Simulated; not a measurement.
Geometry optimisation, DFT PBEsol, scalar-relativistic, plane waves, PAW.

Input:

```yaml
crystal:
  lattice:
    - [-3.585, -6.209402, 0.0]
    - [5.3775, -3.104701, 0.0]
    - [0.0, 0.0, 5.735]
  atoms:
    - { symbol: Fe, position: [0.75000002, 0.50000001, 0.0], spin: 2.5 }
    - { symbol: Cl, position: [0.50000001, 0.33333334, 0.2393] }
    - { symbol: Cl, position: [0.50000001, 0.66666668, 0.7607] }
    - { symbol: Fe, position: [0.50000001, 1.0e-08, 0.0], spin: 2.5 }
    - { symbol: Cl, position: [0.25000001, 0.83333334, 0.2393] }
    - { symbol: Cl, position: [0.25000001, 0.16666667, 0.7607] }
    - { symbol: Fe, position: [0.25000001, 0.50000001, 0.0], spin: 2.5 }
    - { symbol: Cl, position: [0.0, 0.33333334, 0.2393] }
    - { symbol: Cl, position: [1.0e-08, 0.66666667, 0.7607] }
    - { symbol: Fe, position: [0.0, 0.0, 0.0], spin: 2.5 }
    - { symbol: Cl, position: [0.75000002, 0.83333335, 0.2393] }
    - { symbol: Cl, position: [0.75000001, 0.16666668, 0.7607] }
    - { symbol: H, position: [0.76473542, 0.51678082, 0.38834132] }
magnetization:
  spin_polarized: true
total_charge: 1
basis:
  ecutwfc: 420.0
kpoints:
  mp_grid: { grid: [2, 2, 2] }
hamiltonian:
  xc: pbesol
scf:
  occupations: { method: fermi_dirac, width: 0.05 }
  lower_state_search: "off"
relax:
  f_tol: 0.03
  max_steps: 60
  adjacent_minimum: "off"
output:
  write_density: true
  write_potential: true
  elf: true
  volumetric_format: npy
```

Command:

```bash
$ dft run input.yaml --threads 2 --pin off --max-ram 5120MiB --backend cpu --events-out ev --progress --plain --runs-dir out
```

Question: Where does it end, and by what steps?

Answer: The forces met the threshold. The force dipped under the threshold on the way, but the program's further checks kept it going. No Hubbard correction was used and the magnetic state wasn't searched. Limits of this set-up: coarse k mesh, a small cell, in which the defect meets its images, a typed lattice constant that wasn't relaxed here, charged cell in a uniform background, uncorrected. After 8 steps the energy has fallen by 0.948 eV; H13 moved furthest, 0.47 Å. Joined: Fe1–H13 (2.23 → 1.51 Å).

```json
{"step": "0", "energy less start (eV)": "0.0000", "largest force component (eV/Å)": "1.069", "accepted": "yes"}
{"step": "1", "energy less start (eV)": "-0.4029", "largest force component (eV/Å)": "1.439", "accepted": "yes"}
{"step": "2", "energy less start (eV)": "-0.7760", "largest force component (eV/Å)": "1.215", "accepted": "yes"}
{"step": "3", "energy less start (eV)": "-0.8706", "largest force component (eV/Å)": "1.357", "accepted": "yes"}
{"step": "4", "energy less start (eV)": "-0.9353", "largest force component (eV/Å)": "0.105", "accepted": "yes"}
{"step": "5", "energy less start (eV)": "-0.9391", "largest force component (eV/Å)": "0.088", "accepted": "yes"}
{"step": "6", "energy less start (eV)": "-0.9463", "largest force component (eV/Å)": "0.028", "accepted": "yes"}
{"step": "7", "energy less start (eV)": "-0.9467", "largest force component (eV/Å)": "0.040", "accepted": "yes"}
{"step": "8", "energy less start (eV)": "-0.9485", "largest force component (eV/Å)": "0.014", "accepted": "yes"}
```

```xyz
13
Lattice="-3.5850 -6.2094 0.0000 5.3775 -3.1047 0.0000 0.0000 0.0000 5.7350" Properties=species:S:1:pos:R:3
Fe -0.057 -6.184 0.264
Cl 0.008 -4.054 1.346
Cl 1.752 -5.206 4.465
Fe -1.782 -3.039 -0.038
Cl 3.591 -4.154 1.368
Cl 0.015 -2.089 4.404
Fe 1.895 -3.171 -0.026
Cl 1.714 -1.097 1.345
Cl 3.584 -2.031 4.464
Fe -0.065 -0.057 -0.038
Cl 1.851 -7.288 1.333
Cl -1.766 -5.201 4.509
H 0.053 -6.248 1.772
```

Whether the end is a true minimum wasn't checked by a vibrational analysis.

Time of the run: 2.4 min on 2 threads of Arm Neoverse V1 (shared host), peak memory 0.71 GiB.
